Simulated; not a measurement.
# C₃H₂F₄: a spread of methods and bases

Aim: run C₃H₂F₄ under a spread of inputs, and see what each costs and gives.

Program: an electronic-structure code, Gaussian basis. Level of theory: the settings change from run to run. These are calculated values, not measurements.

## Step 1: The relaxed structure

An earlier PBE0-D4 in a triple-zeta def2 set relaxation fixed the geometry.

9 atoms, charge 0, spin multiplicity 1.

Atoms are counted from 1 here; the program's logs count them from 0.

Bond lengths: F1–C2 1.325 Å, C2–C3 1.322 Å, C2–H8 1.081 Å, C3–F4 1.331 Å, C3–C5 1.492 Å, C5–F6 1.351 Å, C5–F7 1.355 Å, C5–H9 1.096 Å. Angles: F1–C2–C3 121.8°, F1–C2–H8 115.3°, C3–C2–H8 122.9°, C2–C3–F4 122.3°, C2–C3–C5 124.7°, F4–C3–C5 113.0°, C3–C5–F6 110.3°, C3–C5–F7 110.1°, C3–C5–H9 112.0°, F6–C5–F7 108.0°, F6–C5–H9 108.9°, F7–C5–H9 107.6°.

Coordinates:

```
F    -1.07981   -0.29242   -2.30981
C    -0.56998    0.25854   -1.21809
C    -0.06619   -0.47349   -0.23943
F    -0.03289   -1.80282   -0.29067
C     0.53303    0.07739    1.01123
F     0.56190    1.42728    0.96098
F    -0.21263   -0.28548    2.08326
H    -0.59573    1.33837   -1.19018
H     1.55090   -0.29367    1.17571
```

## Step 2: revPBE/def2-TZVPP

Options: unrestricted orbitals, the search for lower states set to full.

in.yaml reads:

```yaml
crystal:
  periodic: [false, false, false]
  atoms:
    - {symbol: F, position_ang: [-1.079814, -0.292420, -2.309812]}
    - {symbol: C, position_ang: [-0.569980, 0.258535, -1.218095]}
    - {symbol: C, position_ang: [-0.066190, -0.473492, -0.239426]}
    - {symbol: F, position_ang: [-0.032890, -1.802817, -0.290669]}
    - {symbol: C, position_ang: [0.533033, 0.077388, 1.011232]}
    - {symbol: F, position_ang: [0.561896, 1.427280, 0.960981]}
    - {symbol: F, position_ang: [-0.212632, -0.285478, 2.083260]}
    - {symbol: H, position_ang: [-0.595726, 1.338372, -1.190177]}
    - {symbol: H, position_ang: [1.550902, -0.293665, 1.175708]}
basis:
  gaussian: {orbitals: def2-TZVPP}
magnetization: {spin_polarized: true, initial_magnetization: 0}
hamiltonian: {xc: {name: revPBE}}
scf: {lower_state_search: full}
output: {forces: true}
```

Command:

```
$ dft run in.yaml --threads 4 --pin off --events-out ev --progress --plain --max-ram 10444MiB
```

Output, shortened:

```text
Functional definition: revPBE
  name "revPBE"
  cite "Zhang & Yang, Phys. Rev. Lett. 80, 890 (1998) doi:10.1103/PhysRevLett.80.890"
  cite "Perdew, Burke & Ernzerhof, Phys. Rev. Lett. 77, 3865 (1996) doi:10.1103/PhysRevLett.77.3865"
[...]
1282 factors; their error is unknown
[...]
mean field -14011.23600104 eV, -514.9034258814 hartree, gradient 2.1e-5 eV, S^2 0.000000; 0 other end points of the search recorded, 0 dependent functions left out
[...]
reference -14011.23603772 eV, -514.9034272293 hartree; 28, 28 occupied and 217, 217 virtual orbitals, 1282 factors
Total energy: -14011.23603772 eV, -514.9034272293 hartree
Atom 0 at    -1.079814    -0.292420    -2.309812 Å, force    -0.421875    -0.375905    -0.883448 eV/Å
Atom 1 at    -0.569980     0.258535    -1.218095 Å, force    -0.036978     0.674791    -0.026019 eV/Å
Atom 2 at    -0.066190    -0.473492    -0.239426 Å, force     0.222240     0.200095     0.394326 eV/Å
Atom 3 at    -0.032890    -1.802817    -0.290669 Å, force     0.024486    -1.060643    -0.059351 eV/Å
Atom 4 at     0.533033     0.077388     1.011232 Å, force     0.389616    -0.365254    -0.392555 eV/Å
Atom 5 at     0.561896     1.427280     0.960981 Å, force     0.118030     1.123030    -0.005257 eV/Å
Atom 6 at    -0.212632    -0.285478     2.083260 Å, force    -0.585449    -0.352358     0.935401 eV/Å
Atom 7 at    -0.595726     1.338372    -1.190177 Å, force    -0.015129     0.268401    -0.015291 eV/Å
Atom 8 at     1.550902    -0.293665     1.175708 Å, force     0.305057    -0.112158     0.052195 eV/Å
Dipole moment:     0.211810     0.149701    -0.074098 e Å
```

It took 4.3 s on 4 threads of Arm Neoverse V1, shared host.

Largest force 1.158 eV/Å, dipole 1.30 D, ⟨S²⟩ 0.000.

## Step 3: PBE0/def2-TZVP

This run has charge +1, multiplicity 2, D4 dispersion, relativity set to none.

in.yaml, as its differences from that of step 2:

```diff
@@ -13,6 +13,5 @@
 basis:
-  gaussian: {orbitals: def2-TZVPP}
-magnetization: {spin_polarized: true, initial_magnetization: 0}
-hamiltonian: {xc: {name: revPBE}}
-scf: {lower_state_search: full}
-output: {forces: true}
+  gaussian: {orbitals: def2-TZVP}
+total_charge: 1
+magnetization: {spin_polarized: true, initial_magnetization: 1}
+hamiltonian: {xc: {name: PBE0}, dispersion: d4, pseudopotentials: {relativity: none}}
```

The command is unchanged.

Output:

```text
Functional definition: PBE0
  name "PBE0"
  cite "Adamo & Barone, J. Chem. Phys. 110, 6158 (1999) doi:10.1063/1.478522"
  cite "Perdew, Burke & Ernzerhof, Phys. Rev. Lett. 77, 3865 (1996) doi:10.1103/PhysRevLett.77.3865"
  parent pbe
  parameter a = 0.25
  parameter kappa = 0.804
  parameter beta = 0.06672455060314922
  exchange = (1 - a)*pbe_x(kappa = kappa, mu = beta*pi^2/3) + a*exact_x
  correlation = pbe_c(beta = beta)
1252 factors; their error is unknown
mean field evaluation 1: about -13986.7091 eV, gradient 4.1e1 eV
mean field evaluation 2: about -13984.6778 eV, gradient 5.1e1 eV
mean field evaluation 4: about -13991.2511 eV, gradient 2.3e0 eV
mean field evaluation 8: about -13991.2658 eV, gradient 1.0e-1 eV
mean field evaluation 16: about -13991.3014 eV, gradient 1.3e-3 eV
mean field -13991.30136985 eV, -514.1708416974 hartree, gradient 5.5e-5 eV, S^2 0.752527; 0 other end points of the search recorded, 0 dependent functions left out
reference -13991.30139175 eV, -514.1708425020 hartree; 28, 27 occupied and 201, 202 virtual orbitals, 1252 factors
Total energy: -13991.41882852 eV, -514.1751582237 hartree
```

It took 4.8 s on 4 threads of Arm Neoverse V1, shared host; peak memory 0.72 GiB.

⟨S²⟩ 0.753.

## Step 4: PBE0-DH/ANO-RCC-VTZP

Options: unrestricted orbitals, coordinates scaled by 0.96, a grid of angular degree 47.

in.yaml reads:

```yaml
crystal:
  periodic: [false, false, false]
  atoms:
    - {symbol: F, position_ang: [-1.036621, -0.280723, -2.217420]}
    - {symbol: C, position_ang: [-0.547181, 0.248194, -1.169371]}
    - {symbol: C, position_ang: [-0.063542, -0.454552, -0.229849]}
    - {symbol: F, position_ang: [-0.031574, -1.730705, -0.279042]}
    - {symbol: C, position_ang: [0.511712, 0.074292, 0.970782]}
    - {symbol: F, position_ang: [0.539420, 1.370188, 0.922542]}
    - {symbol: F, position_ang: [-0.204126, -0.274059, 1.999929]}
    - {symbol: H, position_ang: [-0.571897, 1.284837, -1.142570]}
    - {symbol: H, position_ang: [1.488866, -0.281919, 1.128679]}
basis:
  gaussian: {orbitals: ANO-RCC-VTZP, final_grid: {core_spheres: 20, valence_spheres: 16, degree: 47}}
magnetization: {spin_polarized: true, initial_magnetization: 0}
hamiltonian: {xc: {name: PBE0-DH}}
```

The command is unchanged.

Output, shortened:

```text
Functional definition: PBE0-DH
  name "PBE0-DH"
  cite "Brémond & Adamo, J. Chem. Phys. 135, 024106 (2011) doi:10.1063/1.3604569"
  cite "Perdew, Burke & Ernzerhof, Phys. Rev. Lett. 77, 3865 (1996) doi:10.1103/PhysRevLett.77.3865"
[...]
1441 factors; integrals over basis functions are off by at most 1.1e-3 eV
[...]
mean field -14006.48410356 eV, -514.7287968698 hartree, gradient 4.0e-6 eV, S^2 0.000000; 0 other end points of the search recorded, 0 dependent functions left out
7 core orbitals not correlated: weight in the atoms' cores, before any rotation towards them, 1.000 or more for the frozen orbitals, at most 0.000 for the correlated occupied ones
reference -14006.48413599 eV, -514.7287980615 hartree; 21, 21 occupied and 210, 210 virtual orbitals, 1441 factors
second order -47.39776413 eV of doubles, -0.00000000 eV of singles
Total energy: -14012.40885650 eV, -514.9465275246 hartree
Relativity: scalar
```

Run time: 19 s. Hardware: 4 threads of Arm Neoverse V1, shared host; peak memory 0.99 GiB.

⟨S²⟩ 0.000.

## Step 5: RPA/def2-mTZVP

in.yaml reads:

```yaml
crystal:
  periodic: [false, false, false]
  atoms:
    - {symbol: F, position_ang: [-1.079814, -0.292420, -2.309812]}
    - {symbol: C, position_ang: [-0.569980, 0.258535, -1.218095]}
    - {symbol: C, position_ang: [-0.066190, -0.473492, -0.239426]}
    - {symbol: F, position_ang: [-0.032890, -1.802817, -0.290669]}
    - {symbol: C, position_ang: [0.533033, 0.077388, 1.011232]}
    - {symbol: F, position_ang: [0.561896, 1.427280, 0.960981]}
    - {symbol: F, position_ang: [-0.212632, -0.285478, 2.083260]}
    - {symbol: H, position_ang: [-0.595726, 1.338372, -1.190177]}
    - {symbol: H, position_ang: [1.550902, -0.293665, 1.175708]}
basis:
  gaussian: {orbitals: def2-mTZVP}
hamiltonian: {xc: {name: r2SCAN}}
correlation: {method: rpa}
```

The command is unchanged.

Output, shortened:

```text
Functional definition: r2SCAN
  name "r2SCAN"
  cite "Furness, Kaplan, Ning, Perdew & Sun, J. Phys. Chem. Lett. 11, 8208 (2020) doi:10.1021/acs.jpclett.0c02405"
  cite "Furness, Kaplan, Ning, Perdew & Sun, J. Phys. Chem. Lett. 11, 9248 (2020) doi:10.1021/acs.jpclett.0c03077"
  parent r2scan
[...]
1186 factors; integrals over basis functions are off by at most 1.5e-3 eV
[...]
mean field -14009.01271651 eV, -514.8217216818 hartree, gradient 5.4e-6 eV, S^2 0.000000; 0 other end points of the search recorded, 0 dependent functions left out
7 core orbitals not correlated: weight in the atoms' cores, before any rotation towards them, 1.000 or more for the frozen orbitals, at most 0.000 for the correlated occupied ones
reference -13949.01093958 eV, -512.6166970503 hartree; 21, 21 occupied and 111, 111 virtual orbitals, 1186 factors
Total energy: -13993.94769473 eV, -514.2680923430 hartree
```

It took 4.3 s on 4 threads of Arm Neoverse V1, shared host.

## Step 6: HSE06/STO-3G

This run has unrestricted orbitals, finite nuclei, D3(BJ) with three-body dispersion.

in.yaml, as its differences from that of step 5:

```diff
@@ -13,4 +13,4 @@
 basis:
-  gaussian: {orbitals: def2-mTZVP}
-hamiltonian: {xc: {name: r2SCAN}}
-correlation: {method: rpa}
+  gaussian: {orbitals: STO-3G, nuclear_model: gaussian}
+magnetization: {spin_polarized: true, initial_magnetization: 0}
+hamiltonian: {xc: {name: HSE06}, dispersion: d3bjatm}
```

Launched as before.

Output, shortened:

```text
Functional definition: HSE06
  name "HSE06"
  cite "Heyd, Scuseria & Ernzerhof, J. Chem. Phys. 118, 8207 (2003) doi:10.1063/1.1564060"
  cite "Krukau, Vydrov, Izmaylov & Scuseria, J. Chem. Phys. 125, 224106 (2006) doi:10.1063/1.2404663"
  cite "Heyd & Scuseria, J. Chem. Phys. 120, 7274 (2004) doi:10.1063/1.1668634"
  cite "Ernzerhof & Perdew, J. Chem. Phys. 109, 3313 (1998) doi:10.1063/1.476928"
  cite "Perdew, Burke & Ernzerhof, Phys. Rev. Lett. 77, 3865 (1996) doi:10.1103/PhysRevLett.77.3865"
  parent pbe
[...]
  # The whole range is PBE's own exchange, as in plane waves. The composition of these papers is wPBEh.
[...]
542 factors; integrals over basis functions are off by at most 4.3e-5 eV
78 factors; integrals over basis functions are off by at most 1.9e-7 eV
[...]
mean field -13800.39560503 eV, -507.1551842409 hartree, gradient 1.0e-5 eV, S^2 0.000000; 0 other end points of the search recorded, 0 dependent functions left out
reference -13800.39561940 eV, -507.1551847687 hartree; 28, 28 occupied and 9, 9 virtual orbitals, 542 factors
Total energy: -13800.48728291 eV, -507.1585533408 hartree
```

Wall time 0.85 s (4 threads of Arm Neoverse V1, shared host).

⟨S²⟩ 0.000.

## Step 7: RPBE/def2-TZVP

This run has unrestricted orbitals.

in.yaml, as its differences from that of step 6:

```diff
@@ -13,4 +13,5 @@
 basis:
-  gaussian: {orbitals: STO-3G, nuclear_model: gaussian}
+  gaussian: {orbitals: def2-TZVP}
 magnetization: {spin_polarized: true, initial_magnetization: 0}
-hamiltonian: {xc: {name: HSE06}, dispersion: d3bjatm}
+hamiltonian: {xc: {name: RPBE}}
+output: {forces: true}
```

The command is unchanged.

Output, shortened:

```text
Functional definition: RPBE
  name "RPBE"
  cite "Hammer, Hansen & Nørskov, Phys. Rev. B 59, 7413 (1999) doi:10.1103/PhysRevB.59.7413"
  cite "Perdew, Burke & Ernzerhof, Phys. Rev. Lett. 77, 3865 (1996) doi:10.1103/PhysRevLett.77.3865"
[...]
1252 factors; their error is unknown
[...]
mean field -14014.54588343 eV, -515.0250618156 hartree, gradient 9.8e-6 eV, S^2 0.000000; 0 other end points of the search recorded, 0 dependent functions left out
[...]
reference -14014.54591291 eV, -515.0250628991 hartree; 28, 28 occupied and 201, 201 virtual orbitals, 1252 factors
Total energy: -14014.54591291 eV, -515.0250628991 hartree
Atom 0 at    -1.079814    -0.292420    -2.309812 Å, force    -0.452912    -0.405542    -0.949712 eV/Å
Atom 1 at    -0.569980     0.258535    -1.218095 Å, force    -0.034782     0.709478    -0.018451 eV/Å
Atom 2 at    -0.066190    -0.473492    -0.239426 Å, force     0.229961     0.214178     0.406783 eV/Å
Atom 3 at    -0.032890    -1.802817    -0.290669 Å, force     0.025886    -1.137024    -0.063426 eV/Å
Atom 4 at     0.533033     0.077388     1.011232 Å, force     0.407747    -0.380095    -0.404821 eV/Å
Atom 5 at     0.561896     1.427280     0.960981 Å, force     0.124712     1.197721    -0.002016 eV/Å
Atom 6 at    -0.212632    -0.285478     2.083260 Å, force    -0.624301    -0.372956     0.994619 eV/Å
Atom 7 at    -0.595726     1.338372    -1.190177 Å, force    -0.018163     0.300792    -0.019029 eV/Å
Atom 8 at     1.550902    -0.293665     1.175708 Å, force     0.341851    -0.126552     0.056053 eV/Å
Dipole moment:     0.210767     0.149957    -0.074691 e Å
```

Wall time 3.4 s (4 threads of Arm Neoverse V1, shared host).

Largest force 1.232 eV/Å, dipole 1.29 D, ⟨S²⟩ 0.000.

## Step 8: B97M-V/x2c-TZVPPall

Options: a grid of angular degree 11, the search for lower states set to light.

in.yaml, as its differences from that of step 7:

```diff
@@ -13,5 +13,5 @@
 basis:
-  gaussian: {orbitals: def2-TZVP}
-magnetization: {spin_polarized: true, initial_magnetization: 0}
-hamiltonian: {xc: {name: RPBE}}
+  gaussian: {orbitals: x2c-TZVPPall, final_grid: {core_spheres: 5, valence_spheres: 4, degree: 11}}
+hamiltonian: {xc: {name: B97M-V}}
+scf: {lower_state_search: light}
 output: {forces: true}
```

Launched as before.

Output, shortened:

```text
Functional definition: B97M-V
  name "B97M-V"
  cite "Mardirossian & Head-Gordon, J. Chem. Phys. 142, 074111 (2015) doi:10.1063/1.4907719"
  cite "Becke, J. Chem. Phys. 107, 8554 (1997) doi:10.1063/1.475007"
  cite "Vydrov & Van Voorhis, J. Chem. Phys. 133, 244103 (2010) doi:10.1063/1.3521275"
  # Of w^i u^j: cxij and so on, Table III.
[...]
  gx(w, u) = cx00 + cx01*u + cx02*u^2 + (cx10 + cx11*u)*w
  gss(w, u) = css00 + css02*u^2 + css10*w + (css32*w^3 + css42*w^4)*u^2
  gos(w, u) = cos00 + cos01*u + cos03*u^3 + cos10*w + cos32*w^3*u^2
[...]
      + integral(e_c_pw_mod_opposite_spin*gos(b97_w_opposite, b97_u_opposite)) + vv10(b, c)
1282 factors; their error is unknown
[...]
mean field -14022.65139099 eV, -515.3229337245 hartree, gradient 6.3e-5 eV, S^2 0.000000; 0 other end points of the search recorded, 0 dependent functions left out
[...]
Total energy: -14022.65143419 eV, -515.3229353120 hartree
Relativity: scalar
Atom 0 at    -1.079814    -0.292420    -2.309812 Å, force     0.097589    -0.093465    -0.132495 eV/Å
Atom 1 at    -0.569980     0.258535    -1.218095 Å, force     0.320185     0.223248     0.185247 eV/Å
Atom 2 at    -0.066190    -0.473492    -0.239426 Å, force    -0.108005     0.535842     0.122637 eV/Å
Atom 3 at    -0.032890    -1.802817    -0.290669 Å, force    -0.079586    -0.184601    -0.011776 eV/Å
Atom 4 at     0.533033     0.077388     1.011232 Å, force     0.230425    -0.468599    -0.216037 eV/Å
Atom 5 at     0.561896     1.427280     0.960981 Å, force     0.001248     0.100949     0.018327 eV/Å
Atom 6 at    -0.212632    -0.285478     2.083260 Å, force    -0.101981     0.115044     0.126444 eV/Å
Atom 7 at    -0.595726     1.338372    -1.190177 Å, force    -0.215776    -0.316124     0.098788 eV/Å
Atom 8 at     1.550902    -0.293665     1.175708 Å, force    -0.144098     0.087707    -0.191135 eV/Å
Dipole moment:     0.223855     0.160026    -0.074917 e Å
```

It took 4.6 s on 4 threads of Arm Neoverse V1, shared host.

Largest force 0.565 eV/Å, dipole 1.37 D.

## Step 9: MP2/cc-pVTZ-DK

This run has atoms shaken by 0.03 Å, density fitting with cc-pVTZ-jkfit, finite nuclei, correlated electrons set to all.

in.yaml reads:

```yaml
crystal:
  periodic: [false, false, false]
  atoms:
    - {symbol: F, position_ang: [-1.070073, -0.284731, -2.318501]}
    - {symbol: C, position_ang: [-0.594633, 0.261545, -1.274708]}
    - {symbol: C, position_ang: [-0.002415, -0.506526, -0.227488]}
    - {symbol: F, position_ang: [-0.036407, -1.765073, -0.287049]}
    - {symbol: C, position_ang: [0.539671, 0.109199, 0.996577]}
    - {symbol: F, position_ang: [0.563815, 1.413117, 0.986306]}
    - {symbol: F, position_ang: [-0.234091, -0.269645, 2.093476]}
    - {symbol: H, position_ang: [-0.556986, 1.323572, -1.171144]}
    - {symbol: H, position_ang: [1.547117, -0.318061, 1.172407]}
basis:
  gaussian: {orbitals: cc-pVTZ-DK, fitting: {mean_field: cc-pVTZ-jkfit}, nuclear_model: gaussian}
hamiltonian: {xc: {name: HF}}
correlation: {method: mp2, electrons: all}
```

The command is unchanged.

Output:

```text
Functional definition: HF
  name "HF"
  cite "Fock, Z. Phys. 61, 126 (1930) doi:10.1007/BF01340294"
  parent pbe
  exchange = exact_x
  correlation = 0
613 factors; integrals over basis functions are off by at most 8.3e-1 eV
mean field evaluation 1: about -13957.2346 eV, gradient 4.0e1 eV
mean field evaluation 2: about -13959.6859 eV, gradient 2.2e1 eV
mean field evaluation 4: about -13960.4093 eV, gradient 9.1e-1 eV
mean field -13960.41214317 eV, -513.0356835544 hartree, gradient 2.8e-6 eV, S^2 0.000000; 0 other end points of the search recorded, 0 dependent functions left out; unrestricted orbitals would lower it
mean field evaluation 8: about -13960.4148 eV, gradient 4.6e0 eV
reference -13960.41214317 eV, -513.0356835544 hartree; 28, 28 occupied and 210, 210 virtual orbitals, 613 factors
second order -42.64122013 eV of doubles, -0.00000000 eV of singles
Total energy: -14003.05336331 eV, -514.6027194911 hartree
Relativity: scalar
```

Wall time 2 s (4 threads of Arm Neoverse V1, shared host).

## Step 10: BCCD(T)/STO-3G

Options: correlated electrons set to outside_noble_gas.

in.yaml reads:

```yaml
crystal:
  periodic: [false, false, false]
  atoms:
    - {symbol: F, position_ang: [-1.079814, -0.292420, -2.309812]}
    - {symbol: C, position_ang: [-0.569980, 0.258535, -1.218095]}
    - {symbol: C, position_ang: [-0.066190, -0.473492, -0.239426]}
    - {symbol: F, position_ang: [-0.032890, -1.802817, -0.290669]}
    - {symbol: C, position_ang: [0.533033, 0.077388, 1.011232]}
    - {symbol: F, position_ang: [0.561896, 1.427280, 0.960981]}
    - {symbol: F, position_ang: [-0.212632, -0.285478, 2.083260]}
    - {symbol: H, position_ang: [-0.595726, 1.338372, -1.190177]}
    - {symbol: H, position_ang: [1.550902, -0.293665, 1.175708]}
basis:
  gaussian: {orbitals: STO-3G}
hamiltonian: {xc: {name: HF}}
correlation: {method: bccd_t, electrons: outside_noble_gas}
```

Launched as before.

Output, shortened:

```text
Functional definition: HF
  name "HF"
  cite "Fock, Z. Phys. 61, 126 (1930) doi:10.1007/BF01340294"
  parent pbe
[...]
542 factors; integrals over basis functions are off by at most 4.3e-5 eV
[...]
mean field -13754.52332152 eV, -505.4694089151 hartree, gradient 1.8e-6 eV, S^2 0.000000; 0 other end points of the search recorded, 0 dependent functions left out; unrestricted orbitals would lower it
7 core orbitals not correlated: weight in the atoms' cores, before any rotation towards them, 1.000 or more for the frozen orbitals, at most 0.000 for the correlated occupied ones
reference -13754.52332152 eV, -505.4694089151 hartree; 21, 21 occupied and 9, 9 virtual orbitals, 542 factors
second order -6.05088971 eV of doubles, -0.00000000 eV of singles
cycle   1  -7.00856966 eV  change   -9.6e-1 eV  update   9.7e-2
[...]
cycle  10  -7.58064970 eV  change   -9.3e-6 eV  update   5.6e-6
perturbative correction -0.23433694 eV, -0.0086117237 hartree
Total energy: -13762.33830816 eV, -505.7566043770 hartree
```

It took 0.45 s on 4 threads of Arm Neoverse V1, shared host.

## Step 11: All runs side by side

```csv
level,charge,multiplicity,geometry,functions,energy (eV),time
revPBE/def2-TZVPP,0,1,relaxed,245,-14011.236,4.3 s
PBE0/def2-TZVP,1,2,relaxed,229,-13991.419,4.8 s
PBE0-DH/ANO-RCC-VTZP,0,1,scaled,238,-14012.409,19 s
RPA/def2-mTZVP,0,1,relaxed,139,-13993.948,4.3 s
HSE06/STO-3G,0,1,relaxed,37,-13800.487,0.85 s
RPBE/def2-TZVP,0,1,relaxed,229,-14014.546,3.4 s
B97M-V/x2c-TZVPPall,0,1,relaxed,245,-14022.651,4.6 s
MP2/cc-pVTZ-DK,0,1,shaken,238,-14003.053,2 s
BCCD(T)/STO-3G,0,1,relaxed,37,-13762.338,0.45 s
```

## Step 12: Summary of results

| quantity | value |
| --- | --- |
| runs | 9 |
| quickest | BCCD(T)/STO-3G, 0.45 s |
| slowest | PBE0-DH/ANO-RCC-VTZP, 19 s |
| spread of total energies, same state and geometry | 260.3 eV |
| dipole, same state and geometry | 1.29 to 1.37 D |

What this shows: Run time spans a factor of 42, from BCCD(T)/STO-3G to PBE0-DH/ANO-RCC-VTZP. The jobs differ in tasks and options as well as level. The totals spread over 260 eV; they can't be compared across methods or bases. At the PBE0-D4/def2-TZVP geometry and in the same state, runs without warnings or point charges leave forces up to 1.23 eV/Å (RPBE/def2-TZVP). At that geometry and state the dipole changes by 6 % between the lowest and highest value.
